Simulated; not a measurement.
**Cd: response to strain**

Cd is deformed so: equal xx and yy strain of +1 %. What stress and forces result, by LAPW, PAW and all-electron datasets made for the crystal?

Computed with an electronic-structure code (DFT PBEsol, scalar-relativistic, unless a step's input says otherwise).

**1. The structure to begin with**

It takes space group P6_3/mmc (No. 194, hexagonal). Conventional cell: a = 2.979 Å, b = 2.979 Å, c = 5.618 Å, α = 90.00°, β = 90.00°, γ = 120.00°. Around Cd (site symmetry -6m2) lie 12 Cd at 2.98 to 3.29 Å.

Structure file:

```
CELL_PARAMETERS angstrom
2.97887 0.00000 0.00000
-1.48944 2.57978 0.00000
0.00000 0.00000 5.61765
ATOMIC_POSITIONS crystal
Cd 0.33333 0.66667 0.25000
Cd 0.66667 0.33333 0.75000
```

Atoms are numbered in the order of the input: Cd1, Cd2.

**2. The deformed structure**

Space group P6_3/mmc before, P6_3/mmc after.

**3. All-electron LAPW**

input.yaml

```yaml
crystal:
  lattice:
    - [3.0086612332, 0.0, 0.0]
    - [-1.5043306165, 2.6055770593, 0.0]
    - [0.0, 0.0, 5.61765]
  atoms:
    - { symbol: Cd, position: [0.3333333333, 0.6666666667, 0.25] }
    - { symbol: Cd, position: [0.6666666667, 0.3333333333, 0.75] }
kpoints:
  mp_grid: { grid: [14, 14, 7] }
  band_path:
    path:
      - [0.0, 0.0, 0.0]
      - [0.5, 0.0, 0.0]
      - [0.3333333333, 0.3333333333, 0.0]
      - [0.0, 0.0, 0.0]
      - [0.0, 0.0, 0.5]
      - [0.5, 0.0, 0.5]
      - [0.3333333333, 0.3333333333, 0.5]
      - [0.0, 0.0, 0.5]
      - [0.5, 0.0, 0.5]
    npoints: 5
scf:
  occupations: { method: fermi_dirac, width: 0.05 }
hamiltonian:
  xc: pbesol
  pseudopotentials: { kind: all_electron, lapw: { basis_error: 0.00025 } }
output:
  forces: true
  stress: true
  eigenvalues: true
```

The run is started by

```console
> dft run input.yaml --threads 1 --pin off --max-ram 3072MiB --backend cpu --events-out ev --progress --plain --runs-dir out
```

The log of the run, cut to the lines that bear on the results:

```text
LAPW: plane waves up to 8.138 Å⁻¹, error target 2.5e-4 eV per atom; small_component_spin mean_spin; Cd in spheres of 1.504 Å, 20 of its electrons in bands, Dirac shells []
[...]
Pseudopotentials: kind: all_electron
Pseudopotential: Cd, LAPW, valence charge 20, Koelling and Harmon's equation, gaussian nucleus
Functional definition: PBEsol
[...]
Crystal: 2 atoms, lattice volume = 44.038 Å³
Basis set: ecut = 252.34530419867207 eV, 387 PW (Γ), exchange–correlation at level 2
Bands: 24, of which v1, the nominal top of the filled ones, is band 20 counted from 1 (19 counted from 0)
Symmetry: 24 space group operations
Space group: P63/mmc (ITA 194), of the structure as read, at distance tolerance 3.5e-5 Å
k-points: 96 of 1372
[...]
SCF iter   1: F=—  HF=-304330.242711 eV  |F-HF|=—  |Δ(HF+E_count)|=         —  Δρ=1.38e-2  dr2=6.32e-2  ethr=1.57e-4  ⟨swp⟩=3.0  Hψ=15729  notcnv=0
[...]
SCF iter   8: F=-304330.107435 eV  HF=-304330.107435 eV  |F-HF|=1.27e-8  |Δ(HF+E_count)|=   1.36e-7  Δρ=8.18e-6  dr2=3.41e-8  ethr=1.92e-9  ⟨swp⟩=2.0  Hψ=6647  notcnv=0
[...]
NSCF: frozen V_eff on 41 k-points
SCF converged after 8 iterations
Free energy (F): -304330.107435 eV
[...]
E sigma→0 (E₀):  -304330.104409 eV
Entropy (-TS):   -0.006050 eV (-3.025 meV/atom)
Fermi energy:    15.278232 eV
[...]
--- Forces (eV/Å), atoms counted from 1 ---
  atom   1  Cd    -0.00000000     0.00000000     0.00000000
  atom   2  Cd     0.00000000    -0.00000000     0.00000000
[...]
--- Stress (GPa, compression-positive) ---
       -2.728241       0.000000       0.000000
       -0.000000      -2.728241       0.000000
        0.000000       0.000000      -2.269582
  P = ⅓ Tr σ = -2.5754 GPa (-25.754 kbar)
--- Band table (eV; the first three rows and the last of 96) ---
  k-point 0: bands = ["-87.6399", "-87.6388", "-48.7313", "-48.7126", "-48.6960", "-48.6960", "-48.6939", "-48.6939", "5.5302", "5.8026", "6.1353", "6.1353", "6.1872", "6.1872", "6.5069", "6.6248", "6.6248", "6.8813", "6.8813", "12.3205", "12.3255", "25.7205", "28.8523", "29.5525"]
[...]
```

Run time: 30 s. Hardware: 1 thread of Arm Neoverse V2, shared host; peak memory 0.44 GiB.

In short: pressure -2.58 GPa; no gap.

**4. Frozen-core PAW**

input.yaml

```yaml
crystal:
  lattice:
    - [3.0086612332, 0.0, 0.0]
    - [-1.5043306165, 2.6055770593, 0.0]
    - [0.0, 0.0, 5.61765]
  atoms:
    - { symbol: Cd, position: [0.3333333333, 0.6666666667, 0.25] }
    - { symbol: Cd, position: [0.6666666667, 0.3333333333, 0.75] }
kpoints:
  mp_grid: { grid: [14, 14, 7] }
scf:
  occupations: { method: fermi_dirac, width: 0.05 }
hamiltonian:
  xc: pbesol
  pseudopotentials: { kind: paw }
output:
  forces: true
  stress: true
  eigenvalues: true
  efg: { contact_densities: true }
```

The run is started by

```console
> dft run input.yaml --threads 1 --pin off --max-ram 3072MiB --backend cpu --events-out ev --progress --plain --runs-dir out
```

The log of the run, cut to the lines that bear on the results:

```text
Cd: output.efg is read without spin–orbit coupling, which moves field gradients at and beside such atoms by some per cent and up to a factor of two; PAW files take it under magnetization.noncollinear and magnetization.spin_orbit
[...]
Pseudopotentials: kind: paw
Pseudopotential: Cd, paw, valence charge 20, recommended cutoff 420 eV (normal)
[... 1 set-up line as earlier in the session ...]
[...]
Crystal: 2 atoms, lattice volume = 44.038 Å³
Basis set: ecut = 420 eV, 835 PW (Γ), exchange–correlation on 48×48×80 points (8 copies of the dense FFT grid, shifted against one another)
Bands: 24, of which v1, the nominal top of the filled ones, is band 20 counted from 1 (19 counted from 0)
[... 2 set-up lines as earlier in the session ...]
k-points: 96 of 1372
[...]
Free energy (F): -16368.097932 eV
[...]
E sigma→0 (E₀):  -16368.094904 eV
Entropy (-TS):   -0.006056 eV (-3.028 meV/atom)
Fermi energy:    14.162261 eV
[...]
--- Forces (eV/Å), atoms counted from 1 ---
  atom   1  Cd    -0.00000000     0.00000000     0.00000000
  atom   2  Cd     0.00000000    -0.00000000     0.00000000
[...]
--- Stress (GPa, compression-positive) ---
       -2.720572       0.000000       0.000000
        0.000000      -2.720572       0.000000
        0.000000       0.000000      -2.264869
  P = ⅓ Tr σ = -2.5687 GPa (-25.687 kbar)
--- PAW observables at the nuclei: V_zz in 10²¹ V/m², potentials from the cell's mean, atoms counted from 1 ---
  atom   1  Cd V_zz =    +6.656456   η = 0.0000   by run symmetry: allowed
            electrostatic potential = -7709.759252 V   contact ρ = 1034417.646330 e/Å³
  atom   2  Cd V_zz =    +6.656456   η = 0.0000   by run symmetry: allowed
            electrostatic potential = -7709.759252 V   contact ρ = 1034417.646330 e/Å³
--- Band table (eV; the first three rows and the last of 96) ---
[... band rows left out ...]
[...]
```

Run time: 6.1 s. Hardware: 1 thread of Arm Neoverse V2, shared host; peak memory 0.38 GiB.

Read from it: pressure -2.57 GPa; no gap; Vzz Cd1 6.66 (η = 0.00) (10²¹ V/m²).

**5. All-electron PAW on datasets made for the crystal**

Edit input.yaml of step 4 so:

```diff
@@ -14,3 +14,3 @@
   xc: pbesol
-  pseudopotentials: { kind: paw }
+  pseudopotentials: { kind: all_electron, datasets: crystal }
 output:
```

The run is started by

```console
> dft run input.yaml --threads 1 --pin off --max-ram 3072MiB --backend cpu --events-out ev --progress --plain --runs-dir out
```

The log of the run, cut to the lines that bear on the results:

```text
[...]
band count auto-derived: 17 (N_el = 24.0; filled up to band 12; 16 by the electrons, moments and atoms)
Cd: output.efg is read without spin–orbit coupling, which moves field gradients at and beside such atoms by some per cent and up to a factor of two; PAW files take it under magnetization.noncollinear and magnetization.spin_orbit
[...]
[... 1 set-up line as earlier in the session ...]
Pseudopotential: Cd, paw, valence charge 12, recommended cutoff 260 eV (normal), Koelling and Harmon's equation, gaussian nucleus
[... 1 set-up line as earlier in the session ...]
[...]
Crystal: 2 atoms, lattice volume = 44.038 Å³
Basis set: ecut = 260 eV, 399 PW (Γ), exchange–correlation on 32×32×60 points (8 copies of the dense FFT grid, shifted against one another)
Bands: 17, of which v1, the nominal top of the filled ones, is band 12 counted from 1 (11 counted from 0)
[... 1 set-up line as earlier in the session ...]
[...]
--- Forces (eV/Å), atoms counted from 1 ---
  atom   1  Cd    -0.00000000     0.00000000     0.00000000
  atom   2  Cd    -0.00000000    -0.00000000     0.00000000
[...]
--- Stress (GPa, compression-positive) ---
       -2.727905       0.000000       0.000000
        0.000000      -2.727905       0.000000
        0.000000       0.000000      -2.270343
  P = ⅓ Tr σ = -2.5754 GPa (-25.754 kbar)
--- PAW observables at the nuclei: V_zz in 10²¹ V/m², potentials from the cell's mean, atoms counted from 1 ---
  atom   1  Cd V_zz =    +6.815576   η = 0.0000   by run symmetry: allowed
            electrostatic potential = -7707.826261 V   contact ρ = 1034387.788737 e/Å³
  atom   2  Cd V_zz =    +6.815576   η = 0.0000   by run symmetry: allowed
            electrostatic potential = -7707.826261 V   contact ρ = 1034387.788737 e/Å³
--- Band table (eV; the first three rows and the last of 96) ---
  k-point 0: bands = ["5.5304", "5.8028", "6.1355", "6.1355", "6.1873", "6.1873", "6.5069", "6.6250", "6.6250", "6.8815", "6.8815", "12.3205", "12.3255", "25.7205", "28.8521"]
[...]
```

It took 9.6 s on 1 thread of Arm Neoverse V2, shared host; peak memory 0.4 GiB.

In short: pressure -2.58 GPa; no gap; Vzz Cd1 6.82 (η = 0.00) (10²¹ V/m²).

**6. Side by side**

Stress (GPa, compression positive):

```tsv
method	xx	yy	zz	yz	xz	xy
LAPW	-2.73	-2.73	-2.27	0.00	0.00	0.00
PAW	-2.72	-2.72	-2.26	0.00	0.00	0.00
crystal datasets	-2.73	-2.73	-2.27	0.00	0.00	0.00
```

| method | pressure (GPa) | Vzz Cd1 (10²¹ V/m²) | SCF cycles, all passes |
| --- | --- | --- | --- |
| LAPW | -2.58 | – | 8 |
| PAW | -2.57 | 6.66 | 6 |
| crystal datasets | -2.58 | 6.82 | 8 |

**7. Outcome**

| quantity | value |
| --- | --- |
| pressure | LAPW -2.58, PAW -2.57, crystal datasets -2.58 GPa |
| largest shear or deviatoric stress (LAPW) | 0.31 GPa |

In words: The largest part of the stress beyond the pressure is 0.31 GPa in size, in the zz component; the atoms are carried along and not relaxed. No run of the undeformed cell stands beside it, so the pressure holds what the given cell had before the change. PAW: stress within 0.01 GPa of LAPW. Crystal datasets: stress within 0.01 GPa of LAPW.
